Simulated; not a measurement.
# Ba2FeMoO6: further runs on the relaxed cell

Aim: for Ba2FeMoO6, relax it again with other functionals.

Program: an electronic-structure code. Level of theory: DFT PBE, scalar-relativistic, plane waves, PAW. These are calculated values, not measurements.

### 1 The starting structure

It takes space group Fm-3m (No. 225, cubic). Conventional cell: a = 8.127 Å, b = 8.127 Å, c = 8.127 Å, α = 90.00°, β = 90.00°, γ = 90.00°. Ba (site symmetry -43m) has 12 O at 2.87 Å as nearest neighbours. Fe (site symmetry m-3m) has 6 O at 2.10 Å as nearest neighbours. Mo (site symmetry m-3m) has 6 O at 1.96 Å as nearest neighbours. O (site symmetry 4mm) is surrounded by 1 Mo at 1.96 Å and 1 Fe at 2.10 Å.

Structure file:

```xyz
10
Lattice="0.0000 4.0635 4.0635 4.0635 0.0000 4.0635 4.0635 4.0635 0.0000" Properties=species:S:1:pos:R:3 pbc="T T T"
Ba    2.0318    2.0318    2.0318
Ba    6.0953    6.0953    6.0953
Fe    4.0635    4.0635    4.0635
Mo    0.0000    0.0000    0.0000
O     1.9597    4.0635    4.0635
O     4.0635    1.9597    4.0635
O     6.1674    4.0635    4.0635
O     4.0635    6.1674    4.0635
O     4.0635    4.0635    1.9597
O     4.0635    4.0635    6.1674
```

This cell was relaxed beforehand with the same method: volume 13.42 Å³/atom, gap on the mesh none (metal), site moments up to 3.6 μB.

### 2 Relaxing with PBEsol

Contents of input.yaml:

```yaml
crystal:
  lattice:
    - [0.0, 4.0635415812, 4.0635415812]
    - [4.0635415812, 0.0, 4.0635415812]
    - [4.0635415812, 4.0635415812, 0.0]
  atoms:
    - { symbol: Ba, position: [0.25, 0.25, 0.25] }
    - { symbol: Ba, position: [0.75, 0.75, 0.75] }
    - { symbol: Fe, position: [0.5, 0.5, 0.5], spin: 3.91 }
    - { symbol: Mo, position: [0.0, 0.0, 0.0], spin: -0.18 }
    - { symbol: O, position: [0.758868745, 0.241131255, 0.241131255] }
    - { symbol: O, position: [0.241131255, 0.758868745, 0.241131255] }
    - { symbol: O, position: [0.241131255, 0.758868745, 0.758868745] }
    - { symbol: O, position: [0.758868745, 0.241131255, 0.758868745] }
    - { symbol: O, position: [0.241131255, 0.241131255, 0.758868745] }
    - { symbol: O, position: [0.758868745, 0.758868745, 0.241131255] }
basis:
  ecutwfc: 420
kpoints:
  mp_grid: { grid: [8, 8, 8] }
hamiltonian:
  xc: pbesol
scf:
  occupations: { method: gaussian, width: 0.1 }
output:
  forces: true
  stress: true
  eigenvalues: true
  populations: true
magnetization:
  spin_polarized: true
relax:
  adjacent_minimum: "off"
  f_tol: 0.005
  max_steps: 50
  cell: { stress_tol: 0.05 }
```

Launch:

```sh
dft run input.yaml --threads 2 --pin off --max-ram 5120MiB --backend cpu --events-out ev --progress --plain --runs-dir out
```

The log of the run:

```text
Warning: RAYON_NUM_THREADS=2 ignored (pool sized by the plan → 2); use --threads N
Engine: dft, x86_64-unknown-linux-gnu
Pseudopotentials: kind: paw
Pseudopotential: Ba, paw, valence charge 10, recommended cutoff 420 eV (normal), Ba.paw
Pseudopotential: Fe, paw, valence charge 16, recommended cutoff 420 eV (normal), Fe.paw
Pseudopotential: Mo, paw, valence charge 14, recommended cutoff 420 eV (normal), Mo.paw
Pseudopotential: O, paw, valence charge 6, recommended cutoff 420 eV (normal), O.paw
Functional definition: PBEsol
  exchange = pbesol_x
  correlation = pbesol_c
Crystal: 10 atoms, lattice volume = 134.197 Å³
Basis set: ecut = 420 eV, 2685 PW (Γ), exchange–correlation on 80×80×80 points (8 copies of the dense FFT grid, shifted against one another)
Bands: 56, of which v1, the nominal top of the filled ones, is band 43 counted from 1 (42 counted from 0)
Symmetry: 48 space group operations
Space group: Fm-3m (ITA 225), of the structure as read, at distance tolerance 5.1e-5 Å
Magnetic group: BNS 225.116 (UNI 1618), of the structure as read, at distance tolerance 5.1e-5 Å
k-points: 29 of 512
Non-local potential: Ba, projectors of the file, l = 0: 3, l = 1: 2, l = 2: 2, l = 3: 2
Non-local potential: Fe, projectors of the file, l = 0: 3, l = 1: 2, l = 2: 3, l = 3: 1
Non-local potential: Mo, projectors of the file, l = 0: 3, l = 1: 2, l = 2: 2, l = 3: 1
Non-local potential: O, projectors of the file, l = 0: 2, l = 1: 2, l = 2: 1
PAW form: soft (Blöchl's): semilocal exchange-correlation on the pseudo side does not see the compensation charge
PAW frozen core: Ba, regenerated for the run's functional, and the local potential with it (the file was generated under x = pbe(κ = 0.804, μ = 0.2195149727645171), c = pbe(β = 0.06672455060314922))
PAW frozen core: Fe, regenerated for the run's functional, and the local potential with it (the file was generated under x = pbe(κ = 0.804, μ = 0.2195149727645171), c = pbe(β = 0.06672455060314922))
PAW frozen core: Mo, regenerated for the run's functional, and the local potential with it (the file was generated under x = pbe(κ = 0.804, μ = 0.2195149727645171), c = pbe(β = 0.06672455060314922))
PAW frozen core: O, regenerated for the run's functional, and the local potential with it (the file was generated under x = pbe(κ = 0.804, μ = 0.2195149727645171), c = pbe(β = 0.06672455060314922))
PAW one-centre angular grid: Ba, 194 points (default); XC on 64 Gauss nodes
PAW one-centre angular grid: Fe, 590 points (default); XC on 64 Gauss nodes
PAW one-centre angular grid: Mo, 590 points (default); XC on 64 Gauss nodes
PAW one-centre angular grid: O, 110 points (default); XC on 64 Gauss nodes
Initial density: superposition of atomic densities (chi_scale 0.1, normalization cell, long waves kept (reshape's long-wave potential 0.00 eV rms))
Starting moments: Σ|m| = 4.09 μB on 2 of 10 sites
Initial wavefunctions: pseudopotential atomic-orbital guess
Functional: x = pbesol(κ = 0.804, μ = 0.12345679012345678), c = pbesol(β = 0.046)
SCF iter   1: F=—  HF=-24447.574067 eV  |F-HF|=—  |Δ(HF+E_count)|=         —  Δρ=5.28e-2 (↑5.28e-2 ↓5.07e-2)  dr2=2.63e1  dr2_m=1.74e-1  M=4.000 μB ∫|m|=4.144 μB  β_m=0.30  ethr=3.10e-3  ⟨swp⟩=11.0  Hψ=16333  notcnv=0
Mixer restart at iter 1: flushing history
preconditioner: auto → Kerker (q_TF=auto, 2.533 Å⁻¹)  [metal: Δε(μ)=0.042 eV  Ē_g=11.681 eV  σ=0.100 eV  W_gap=0.23  n_scr=26 (ndim 8)  ℏωp=26.0 eV  f_vac=0.000  D(μ)=3.01/eV (n_scr^D=14)]
spin=Collinear: Kerker preconditioning applied to the charge; magnetization (m = ρ↑ − ρ↓) channel mixes plain (no charge-response kernel on spin).
SCF iter   2: F=—  HF=-24447.340605 eV  |F-HF|=—  |Δ(HF+E_count)|=   2.33e-1  Δρ=3.29e-2 (↑3.28e-2 ↓3.29e-2)  dr2=1.28e1  dr2_m=8.77e-2  M=4.000 μB ∫|m|=4.248 μB  β_m=0.54  ethr=3.10e-3  ⟨swp⟩=3.4  Hψ=7080  notcnv=0  defer=330
SCF iter   3: F=—  HF=-24445.044905 eV  |F-HF|=—  |Δ(HF+E_count)|=    2.30e0  Δρ=1.17e-2 (↑1.17e-2 ↓1.05e-2)  dr2=1.20e0  dr2_m=1.05e-2  M=4.000 μB ∫|m|=4.397 μB  β_m=0.55  ethr=3.10e-3  ⟨swp⟩=4.6  Hψ=8194  notcnv=0  defer=353
SCF iter   4: F=—  HF=-24444.783127 eV  |F-HF|=—  |Δ(HF+E_count)|=   2.62e-1  Δρ=9.62e-3 (↑6.05e-3 ↓9.62e-3)  dr2=4.07e-1  dr2_m=8.37e-3  M=4.000 μB ∫|m|=4.551 μB  β_m=0.77  ethr=1.39e-3  ⟨swp⟩=4.4  Hψ=6524  notcnv=0  defer=378
SCF iter   5: F=—  HF=-24445.009949 eV  |F-HF|=—  |Δ(HF+E_count)|=   2.27e-1  Δρ=2.70e-3 (↑2.70e-3 ↓2.70e-3)  dr2=5.55e-2  dr2_m=2.40e-3  M=4.000 μB ∫|m|=4.620 μB  β_m=0.89  ethr=4.74e-4  ⟨swp⟩=4.3  Hψ=6703  notcnv=0  defer=382
SCF iter   6: F=—  HF=-24444.999065 eV  |F-HF|=—  |Δ(HF+E_count)|=         —  Δρ=2.68e-3 (↑1.99e-3 ↓2.68e-3)  dr2=2.97e-2  dr2_m=6.95e-4  M=4.000 μB ∫|m|=4.640 μB  β_m=0.89  ethr=6.46e-5  ⟨swp⟩=2.3  Hψ=6027  notcnv=0  defer=382
Mixer restart at iter 6: flushing history
SCF iter   7: F=—  HF=-24444.996740 eV  |F-HF|=—  |Δ(HF+E_count)|=   2.32e-3  Δρ=1.89e-3 (↑1.89e-3 ↓1.79e-3)  dr2=1.24e-2  dr2_m=3.02e-5  M=4.000 μB ∫|m|=4.638 μB  β_m=0.73  ethr=3.46e-5  ⟨swp⟩=2.0  Hψ=5654  notcnv=0  defer=383
SCF iter   8: F=—  HF=-24444.995077 eV  |F-HF|=—  |Δ(HF+E_count)|=   1.66e-3  Δρ=4.81e-4 (↑3.65e-4 ↓4.81e-4)  dr2=9.88e-4  dr2_m=5.85e-5  M=4.000 μB ∫|m|=4.637 μB  β_m=0.87  ethr=1.45e-5  ⟨swp⟩=2.0  Hψ=5377  notcnv=0  defer=382
SCF iter   9: F=—  HF=-24444.995070 eV  |F-HF|=—  |Δ(HF+E_count)|=   6.67e-6  Δρ=3.80e-4 (↑3.80e-4 ↓2.69e-4)  dr2=3.92e-4  dr2_m=5.80e-6  M=4.000 μB ∫|m|=4.637 μB  β_m=0.70  ethr=1.15e-6  ⟨swp⟩=2.0  Hψ=5735  notcnv=0  defer=382
SCF iter  10: F=—  HF=-24444.994967 eV  |F-HF|=—  |Δ(HF+E_count)|=   1.03e-4  Δρ=1.29e-4 (↑4.72e-5 ↓1.29e-4)  dr2=5.64e-5  dr2_m=3.55e-6  M=4.000 μB ∫|m|=4.634 μB  β_m=0.70  ethr=4.56e-7  ⟨swp⟩=2.0  Hψ=5748  notcnv=0  defer=382
SCF iter  11: F=—  HF=-24444.994954 eV  |F-HF|=—  |Δ(HF+E_count)|=   1.27e-5  Δρ=4.67e-5 (↑2.35e-5 ↓4.67e-5)  dr2=5.03e-6  dr2_m=4.53e-7  M=4.000 μB ∫|m|=4.635 μB  β_m=0.77  ethr=6.56e-8  ⟨swp⟩=2.1  Hψ=5682  notcnv=0  defer=382
SCF iter  12: F=—  HF=-24444.994958 eV  |F-HF|=—  |Δ(HF+E_count)|=   3.78e-6  Δρ=3.72e-5 (↑1.47e-5 ↓3.72e-5)  dr2=4.00e-6  dr2_m=2.24e-7  M=4.000 μB ∫|m|=4.635 μB  β_m=0.89  ethr=5.85e-9  ⟨swp⟩=2.2  Hψ=5044  notcnv=0  defer=382
SCF iter  13: F=—  HF=-24444.994958 eV  |F-HF|=—  |Δ(HF+E_count)|=   3.00e-7  Δρ=6.00e-6 (↑3.84e-6 ↓6.00e-6)  dr2=1.26e-7  dr2_m=4.13e-9  M=4.000 μB ∫|m|=4.634 μB  β_m=0.87  ethr=4.65e-9  ⟨swp⟩=2.1  Hψ=4644  notcnv=0  defer=382
SCF iter  14: F=—  HF=-24444.994958 eV  |F-HF|=—  |Δ(HF+E_count)|=   4.69e-9  Δρ=1.90e-6 (↑1.08e-6 ↓1.90e-6)  dr2=9.60e-9  dr2_m=5.97e-10  M=4.000 μB ∫|m|=4.634 μB  β_m=0.93  ethr=1.47e-10  ⟨swp⟩=2.0  Hψ=5714  notcnv=0  defer=382
iter 15 did not close the SCF: its close was put off until two iterations running show no level that it waits for move by more than its bar (scf_convergence_deferred on its scf_iter line)
SCF iter  15: F=-24444.994958 eV  HF=-24444.994958 eV  |F-HF|=1.56e-9  |Δ(HF+E_count)|=   2.16e-9  Δρ=9.65e-7 (↑4.31e-7 ↓9.65e-7)  dr2=2.33e-9  dr2_m=2.52e-10  M=4.000 μB ∫|m|=4.634 μB  β_m=0.95  ethr=1.12e-11  ⟨swp⟩=17.5  Hψ=19643  notcnv=0
iter 16 did not close the SCF: its close was put off until two iterations running show no level that it waits for move by more than its bar (scf_convergence_deferred on its scf_iter line)
SCF iter  16: F=-24444.994958 eV  HF=-24444.994958 eV  |F-HF|=7.86e-10  |Δ(HF+E_count)|=  2.00e-10  Δρ=6.34e-7 (↑1.84e-7 ↓6.34e-7)  dr2=9.47e-10  dr2_m=8.67e-11  M=4.000 μB ∫|m|=4.634 μB  β_m=0.97  ethr=2.71e-12  ⟨swp⟩=1.2  Hψ=6742  notcnv=0
iter 17 did not close the SCF: its close was put off until two iterations running show no level that it waits for move by more than its bar (scf_convergence_deferred on its scf_iter line)
SCF iter  17: F=-24444.994958 eV  HF=-24444.994958 eV  |F-HF|=0.00e0  |Δ(HF+E_count)|=  2.91e-11  Δρ=5.82e-8 (↑5.40e-8 ↓5.82e-8)  dr2=1.00e-11  dr2_m=1.03e-12  M=4.000 μB ∫|m|=4.634 μB  β_m=0.97  ethr=1.10e-12  ⟨swp⟩=1.2  Hψ=6818  notcnv=0
SCF iter  18: F=-24444.994958 eV  HF=-24444.994958 eV  |F-HF|=3.64e-12  |Δ(HF+E_count)|=  3.64e-12  Δρ=7.17e-8 (↑2.63e-8 ↓7.17e-8)  dr2=1.10e-11  dr2_m=1.34e-12  M=4.000 μB ∫|m|=4.634 μB  ethr=1.00e-12  ⟨swp⟩=1.2  Hψ=6738  notcnv=0
SCF 1 converged in 18 iterations: F = -24444.994958 eV  dr2 = 1.10e-11
relax step   1: F+E_penalty+E_count = -24444.99495796 eV  Δ(F+E_penalty+E_count) = +0.000e0 eV  max|allowed force component| = 9.247e-2 eV/Å  Δτ_max = 0.0000 Å  P = -6.218 GPa  Ω = 134.197 Å³  (18 SCF iters, dr2 threshold 1.00e-7 eV, accepted)
[... from here on, the SCF cycles and remarks between the steps are left out ...]
relax step   2: F+E_penalty+E_count = -24445.11917688 eV  Δ(F+E_penalty+E_count) = -1.242e-1 eV  max|allowed force component| = 1.838e-1 eV/Å  Δτ_max = 0.0055 Å  P = +1.216 GPa  Ω = 128.120 Å³  energy of the carried Pulay correction = +2.221e-2 eV  (11 SCF iters, dr2 threshold 1.00e-6 eV, accepted)
relax step   3: F+E_penalty+E_count = -24445.12095608 eV  Δ(F+E_penalty+E_count) = -1.779e-3 eV  max|allowed force component| = 5.468e-2 eV/Å  Δτ_max = 0.0025 Å  P = -0.014 GPa  Ω = 128.862 Å³  energy of the carried Pulay correction = +1.944e-2 eV  (9 SCF iters, dr2 threshold 1.00e-6 eV, accepted)
relax step   4: F+E_penalty+E_count = -24445.12152484 eV  Δ(F+E_penalty+E_count) = -5.688e-4 eV  max|allowed force component| = 1.175e-2 eV/Å  Δτ_max = 0.0016 Å  P = -0.034 GPa  Ω = 128.798 Å³  energy of the carried Pulay correction = +1.968e-2 eV  (8 SCF iters, dr2 threshold 1.87e-7 eV, accepted)
relax step   5: F+E_penalty+E_count = -24445.12173331 eV  Δ(F+E_penalty+E_count) = -2.085e-4 eV  max|allowed force component| = 1.130e-4 eV/Å  Δτ_max = 0.0005 Å  P = +0.001 GPa  Ω = 128.748 Å³  energy of the carried Pulay correction = +1.986e-2 eV  (8 SCF iters, dr2 threshold 8.63e-9 eV, accepted)
relax step   6: F+E_penalty+E_count = -24445.10586452 eV  Δ(F+E_penalty+E_count) = +1.587e-2 eV  max|allowed force component| = 6.751e-4 eV/Å  Δτ_max = 0.0000 Å  P = -0.220 GPa  Ω = 128.748 Å³  stress off target by 2.20e-1 GPa  SCF on the basis re-selected at this cell (its energy is not comparable with the rows above)  (10 SCF iters)
relax step   7: F+E_penalty+E_count = -24445.10664908 eV  Δ(F+E_penalty+E_count) = -7.846e-4 eV  max|allowed force component| = 3.992e-4 eV/Å  Δτ_max = 0.0004 Å  P = -0.000 GPa  Ω = 128.570 Å³  energy of the carried Pulay correction = +6.607e-4 eV  (7 SCF iters, dr2 threshold 1.21e-7 eV, accepted)
relax step   8: F+E_penalty+E_count = -24445.10578889 eV  Δ(F+E_penalty+E_count) = +8.602e-4 eV  max|allowed force component| = 4.688e-4 eV/Å  Δτ_max = 0.0000 Å  P = -0.005 GPa  Ω = 128.570 Å³  stress off target by 5.40e-3 GPa  SCF on the basis re-selected at this cell (its energy is not comparable with the rows above)  (8 SCF iters)
basis re-selected at this cell: Δ(F+E_penalty+E_count) = +8.602e-4 eV, ΔP = -0.005 GPa vs the last step (what re-selecting the basis moved, of the pressure what is left beyond the Pulay correction that the steps carried, after the strain that the cell walked since its last selection, with what the two solves' SCF thresholds leave and, on support functions, any second-order correction that the steps lacked; it is no measure of the basis error at this ecutwfc). This SCF's stress stands 5.40e-3 GPa from its target on what of the cell is left free (relax.cell.stress_tol is 5.00e-2 GPa) and its largest allowed force component is 4.69e-4 eV/Å (relax.f_tol is 5.00e-3 eV/Å): within both
SCF converged after 8 iterations
Magnetization: 4.0000 μB (45.0000 up, 41.0000 down)
Absolute magnetization: 4.6346 μB (∫|ρ↑−ρ↓|, with the PAW one-centre terms)
Spin contamination: 0.2769 ħ² per cell (⟨S²⟩ above its minimum at these occupations)
Per-site moments (μB) at R_I (Å): [(-0.004546073780451325, 1.168723360404248), (-0.004546073780451742, 1.1687233604042477), (3.511184408106118, 0.851208319346829), (-0.15087287073925232, 0.8012383783740941), (0.08309816979753061, 0.8012383783740943), (0.0830981697975303, 0.8012383783740943), (0.08309816979753044, 0.8012383783740952), (0.08309816979753044, 0.8012383783740952), (0.08309816979753046, 0.8012383783740941), (0.08309816979753051, 0.8012383783740948)]
Free energy (F): -24445.105789 eV
Harris-Foulkes:  -24445.105789 eV  (|F-HF|=7.28e-12)
Internal energy: -24445.101610 eV  (E = F + TS)
E sigma→0 (E₀):  -24445.103700 eV
Entropy (-TS):   -0.004179 eV (-0.418 meV/atom)
Fermi energy:    12.789240 eV
--- Per-component energies (eV) ---
  E_band       = -395.313828
  E_kinetic    = 2168.203967
  E_local      = -6534.167893  (includes V_loc(G=0)·N_el)
  E_nonlocal   = 776.594397
  E_hartree    = 2568.336489
  E_xc         = -1071.237445
  E_vxc        = -1213.304814  (∫ρ·V_xc dr)
  E_paw        = -15673.508115  (= ΣΔE_a)
  E_vpaw       = -729.327217  (= ΣTr[D̂ρ^β])
  E_aug_tail   = 0.014602  (compensation charges beyond the density's cutoff)
  E_ewald      = -6680.240708
  E_core_change = 0.903095  (= ΣΔE_core)
  E_smearing   = -0.004179  (= −TS)
  E_closure    = -0.000000  (closes the sum)
  Σ components = -24445.105789   (vs F -24445.105789, Δ=0.00e0)
--- Forces (eV/Å), atoms counted from 1 ---
  atom   1  Ba    -0.00000000     0.00000000     0.00000000
  atom   2  Ba     0.00000000    -0.00000000    -0.00000000
  atom   3  Fe     0.00000000    -0.00000000    -0.00000000
  atom   4  Mo    -0.00000000     0.00000000    -0.00000000
  atom   5  O      0.00046877     0.00000000     0.00000000
  atom   6  O      0.00000000     0.00046877     0.00000000
  atom   7  O     -0.00046877     0.00000000     0.00000000
  atom   8  O     -0.00000000    -0.00046877    -0.00000000
  atom   9  O     -0.00000000     0.00000000     0.00046877
  atom  10  O      0.00000000    -0.00000000    -0.00046877
  max |Σ_I F_I| component: 8.73e-18 eV/Å
--- Stress (GPa, compression-positive) ---
       -0.005400      -0.000000      -0.000000
        0.000000      -0.005400       0.000000
       -0.000000       0.000000      -0.005400
  P = ⅓ Tr σ = -0.0054 GPa (-0.054 kbar)
--- Band table (eV; the first three rows and the last of 58) ---
  k-point 0 ↑: bands = ["-77.0814", "-50.2272", "-43.2377", "-43.2377", "-43.2377", "-24.3981", "-24.3981", "-24.3981", "-13.9390", "-13.6653", "-6.3777", "-5.7870", "-5.7870", "-5.3385", "-5.3385", "-5.3385", "0.1034", "0.1034", "0.1034", "0.8689", "0.8689", "0.8689", "5.4411", "5.6975", "5.6975", "7.5111", "7.5111", "7.5111", "8.1155", "8.1155", "8.1155", "9.3569", "9.3569", "9.3569", "9.3907", "9.3907", "9.3907", "10.2931", "10.2931", "10.2931", "10.5466", "10.5466", "10.5466", "10.7268", "10.7268", "13.7266", "13.7266", "13.7266", "15.7235", "15.7235", "17.3423", "17.3423", "17.3423", "17.5551", "18.9182", "18.9182"]
[... 3 lines left out ...]
--- Relaxed structure (6 steps of the walk, 6 accepted, 2 SCFs on fresh bases) ---
  F+E_penalty+E_count = -24445.10578889 eV   max|allowed force component| = 4.688e-4 eV/Å   (the final SCF, on the basis selected at the relaxed cell)
  cell:  # Å, volume = 128.5703 Å³
    - [3.184608083231634e-34, 4.0059313884143615, 4.0059313884143615]
    - [4.0059313884143615, 5.413827158232656e-35, 4.0059313884143615]
    - [4.0059313884143615, 4.0059313884143615, -1.6878419858966642e-34]
  atoms:
    - { symbol: Ba, position: [0.25, 0.25, 0.25] }
    - { symbol: Ba, position: [0.75, 0.75, 0.75] }
    - { symbol: Fe, position: [0.5, 0.5, 0.5] }
    - { symbol: Mo, position: [-7.203927429349431e-20, 8.004363810388276e-21, 4.535806159220009e-20] }
    - { symbol: O, position: [0.7575599928641654, 0.24244000713583458, 0.24244000713583458] }
    - { symbol: O, position: [0.24244000713583458, 0.7575599928641654, 0.24244000713583458] }
    - { symbol: O, position: [0.2424400071358347, 0.7575599928641653, 0.7575599928641652] }
    - { symbol: O, position: [0.7575599928641653, 0.2424400071358347, 0.7575599928641652] }
    - { symbol: O, position: [0.24244000713583455, 0.24244000713583455, 0.7575599928641654] }
    - { symbol: O, position: [0.7575599928641653, 0.7575599928641653, 0.2424400071358347] }
--- Löwdin populations: 10 sites ---
  site symbol       q [e]    m [muB]
     0     Ba      8.2310    -0.0044
     1     Ba      8.2310    -0.0044
     2     Fe     14.7405     3.6341
     3     Mo     12.6542    -0.2767
     4      O      6.8816     0.1104
     5      O      6.8816     0.1104
     6      O      6.8816     0.1104
     7      O      6.8816     0.1104
     8      O      6.8816     0.1104
     9      O      6.8816     0.1104
  spilling = 0.009929 (of n_electrons = 86.000000)
```

Wall time 86 s (2 threads of Intel Xeon 6975P-C (Granite Rapids), shared host); peak memory 0.77 GiB.

The steps of the relaxation:

| step | E - E(step 1) (eV/cell) | largest force component (eV/Å) | pressure (GPa) | volume (Å³) |
| --- | --- | --- | --- | --- |
| 1 | 0.0000 | 0.0925 | -6.22 | 134.20 |
| 2 | -0.1242 | 0.1838 | 1.22 | 128.12 |
| 3 | -0.1260 | 0.0547 | -0.01 | 128.86 |
| 4 | -0.1266 | 0.0117 | -0.03 | 128.80 |
| 5 | -0.1268 | 0.0001 | 0.00 | 128.75 |
| 6 | -0.1109 | 0.0007 | -0.22 | 128.75 |
| 7 | -0.1117 | 0.0004 | 0.00 | 128.57 |
| 8 | -0.1108 | 0.0005 | -0.01 | 128.57 |

Step 1 is the start. Steps 6, 8 each repeat the geometry before them on a plane-wave basis chosen anew, so the energy can jump there without any move.

Lengths and angles in the start's conventional setting:

|  | before | after | change |
| --- | --- | --- | --- |
| a (Å) | 8.127 | 8.012 | -1.4 % |
| b (Å) | 8.127 | 8.012 | -1.4 % |
| c (Å) | 8.127 | 8.012 | -1.4 % |
| volume (Å³/atom) | 13.42 | 12.86 | -4.2 % |
| shortest distance (Å) | 1.960 | 1.942 | -0.9 % |
| space group (0.01 Å) | Fm-3m | Fm-3m | same |

Forces and stress were held to the start's 48 operations: a distortion of lower symmetry was not tested.

Site by site:

```
atom  moment in the atom's sphere (μB)  Löwdin electrons
 Ba1                              0.00              8.23
 Ba2                              0.00              8.23
 Fe3                              3.51             14.74
 Mo4                             -0.15             12.65
  O5                              0.08              6.88
  O6                              0.08              6.88
  O7                              0.08              6.88
  O8                              0.08              6.88
  O9                              0.08              6.88
 O10                              0.08              6.88
```

The Löwdin counts miss 0.85 of the 86 electrons, which the atomic orbitals do not span, so they are no charges.

(Part 1 of 3 ends here.)
